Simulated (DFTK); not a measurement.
# CoIr (P-6m2) in DFTK: reference runs

How does CoIr come out in PBE? The cell is run as given.

All numbers are computed with DFTK 0.8.2; they aren't measurements. Logs are shortened: lines on timing, memory, paths and dates and some standing lists are left out, and cuts for length are marked.

## (1) The structure

It takes space group P-6m2 (No. 187, hexagonal). The conventional cell has a = 2.675 Å, b = 2.675 Å, c = 4.103 Å, α = 90.00°, β = 90.00°, γ = 120.00°. Ir (site symmetry -6m2) is surrounded by 6 Co at 2.57 Å and 6 Ir at 2.67 Å. Co (site symmetry -6m2) is surrounded by 6 Ir at 2.57 Å and 6 Co at 2.67 Å.

The cell comes from a database or a generator and needn't be the stable form of this composition.

## (2) Single point, PBE, collinear spin, ferromagnetic start

File run.jl:

```julia
using DFTK
using PseudoPotentialData
using Unitful, UnitfulAtomic
using LinearAlgebra, Printf
include("save.jl")
disable_threading()

# lattice vectors are the columns
lattice = austrip(1u"Å") * [  2.6746398389  -1.3373199195            0.0;
                      0.0   2.3163060465            0.0;
                      0.0            0.0       4.102521]
symbols   = [:Ir, :Co]
positions = [[0.6666666667, 0.3333333333, 0.5],
             [0.0, 0.0, 0.0]]
pseudopotentials = PseudoFamily("dojo.nc.sr.pbe.v0_4_1.standard.upf")
elements = Dict(s => ElementPsp(s, pseudopotentials) for s in unique(symbols))
atoms    = [elements[s] for s in symbols]
magnetic_moments = [0.6, 2.0]

build_model(lattice, positions; symmetries=true) =
    model_DFT(lattice, atoms, positions;
              functionals=PBE(),
              magnetic_moments,
              spin_polarization=:collinear,
              temperature=austrip(0.05u"eV"),
              smearing=Smearing.FermiDirac(),
              symmetries)
Ecut  = 48.0  # hartree
kgrid = [11, 11, 7]
tol   = 1e-6
to_GPa = ustrip(uconvert(u"GPa", 1u"hartree/bohr^3"))

model = build_model(lattice, positions)
basis = PlaneWaveBasis(model; Ecut, kgrid)
display(basis)
scfres = self_consistent_field(basis;
                               tol,
                               ρ=guess_density(basis, magnetic_moments),
                               nbandsalg=AdaptiveBands(model; n_bands_converge=23))
display(scfres.energies)
@printf "Fermi level: %.6f eV\n" ustrip(auconvert(u"eV", something(scfres.εF, NaN)))
forces = compute_forces_cart(scfres)
println("Forces (eV/Å)")
for (s, f) in zip(symbols, forces)
    @printf "%-3s %12.6f %12.6f %12.6f\n" s ustrip.(auconvert.(u"eV/Å", f))...
end
stress = compute_stresses_cart(scfres)
println("Stress (GPa)")
display(round.(stress * to_GPa; digits=4))
@printf "Total moment: %.4f μB\n" sum(spin_density(scfres.ρ)) * scfres.basis.dvol
println("Levels at the first k-point (eV): ", round.(ustrip.(auconvert.(u"eV", scfres.eigenvalues[1][1:scfres.n_bands_converge])); digits=4))
save_scf!(scfres; forces, stress)
```

Potentials or basis: dojo.nc.sr.pbe.v0_4_1.standard.upf (PBE).

Run with:

```sh
julia --threads=1 run.jl  # save.jl only writes the numbers to a file and isn't shown; printed stress counts tension as positive; times include loading and compiling
```

What it wrote:

```text
PlaneWaveBasis discretization:

    Ecut                 : 48.0 Ha
    fft_size             : (36, 36, 54), 69984 total points
    kgrid                : MonkhorstPack([11, 11, 7])
    num.   red. kpoints  : 847
    num. irred. kpoints  : 104

    Discretized Model(gga_x_pbe+gga_c_pbe, 3D):
        lattice (in Bohr)    : [5.05434   , -2.52717  , 0         ]
                               [0         , 4.37718   , 0         ]
                               [0         , 0         , 7.75264   ]
        unit cell volume     : 171.52 Bohr³

        atoms                : CoIr
        pseudopot. family    : PseudoFamily("dojo.nc.sr.pbe.v0_4_1.standard.upf")

        num. electrons       : 34
        spin polarization    : collinear
        temperature          : 0.0018375 Ha
        smearing             : DFTK.Smearing.FermiDirac()

        terms                : Kinetic()
                               AtomicLocal()
                               AtomicNonlocal()
                               Ewald(nothing)
                               PspCorrection()
                               Hartree()
                               Xc(gga_x_pbe, gga_c_pbe)
                               Entropy()
n     Energy            log10(ΔE)   log10(Δρ)   Magnet   |Magn|   Diag   Δtime
---   ---------------   ---------   ---------   ------   ------   ----   ------
  1   -268.0277564898                   -0.60    1.417    1.465    5.9    38.7s
  2   -268.1772439760       -0.83       -1.19    1.520    1.610    1.3    18.0s
  3   -268.1942965671       -1.77       -1.54    1.629    1.742    4.9    29.4s
  4   -268.1945691649       -3.56       -1.67    1.731    1.854    1.0    17.6s
  5   -268.1948194881       -3.60       -2.09    1.875    2.013    1.3    18.8s
  6   -268.1948610684       -4.38       -2.68    1.940    2.087    2.6    21.2s
  7   -268.1948655217       -5.35       -2.90    1.943    2.093    2.7    23.8s
  8   -268.1948658202       -6.53       -3.25    1.948    2.099    1.5    18.2s
  9   -268.1948659038       -7.08       -3.56    1.946    2.096    1.8    20.1s
 10   -268.1948658949   +   -8.05       -4.25    1.947    2.097    2.2    20.6s
 11   -268.1948658960       -8.97       -4.74    1.946    2.097    3.2    24.9s
 12   -268.1948658964       -9.41       -5.18    1.946    2.097    2.4    21.8s
 13   -268.1948658964      -11.14       -5.64    1.946    2.097    2.3    21.4s
 14   -268.1948658964      -10.62       -6.11    1.946    2.097    2.6    22.8s
Energy breakdown (in Ha):
    Kinetic             99.9957817
    AtomicLocal         -179.3963667
    AtomicNonlocal      -12.9759920
    Ewald               -189.1734447
    PspCorrection       9.2017548
    Hartree             54.0660631
    Xc                  -49.9117915
    Entropy             -0.0008706

    total               -268.194865896391
Fermi level: 15.141614 eV
Forces (eV/Å)
Ir     -0.000001     0.000000     0.000000
Co      0.000000    -0.000000     0.000000
Stress (GPa)
3×3 StaticArraysCore.SMatrix{3, 3, Float64, 9} with indices SOneTo(3)×SOneTo(3):
 -3.2825   0.0       0.0
 -0.0     -3.2825    0.0
  0.0      0.0     -11.4817
Total moment: 1.9465 μB
Levels at the first k-point (eV): [-80.9491, -77.6703, -44.3485, -44.1835, -44.1835, -34.426, -34.1826, -34.1826, 4.9292, 8.4115, 11.6836, 11.6836, 12.3788, 12.6234, 12.6234, 12.7294, 12.7294, 15.1363, 15.1363, 15.3074, 22.9212, 30.1264, 35.4551]
```

Wall time 10 min (1 thread of Intel Xeon 6975P-C (Granite Rapids), shared host); peak memory 3.7 GiB.

What came out:

* Free energy: -7297.9541 eV
* Pressure: 6.0 GPa
* Band gap on the k mesh: none (metal or under the smearing width)
* Net moment: 1.95 μB per cell
* Absolute moment: 2.10 μB per cell
* Site moments: Ir +0.29; Co +1.65 μB

Levels at points of the mesh, in eV from the Fermi level:
Spin up:
```tsv
k point	band 16	band 17	band 18	band 19	band 20	band 21
(0.00, 0.00, 0.00)	-2.41	-2.41	-0.01	-0.01	0.17	7.78
```
Spin down:
```tsv
k point	band 13	band 14	band 15	band 16	band 17	band 18	band 19	band 20
(0.00, 0.00, 0.00)	-1.31	-1.25	-1.25	-0.80	-0.80	0.15	0.85	0.85
```

The run has no spin-orbit coupling, so splittings on Ir are missing.
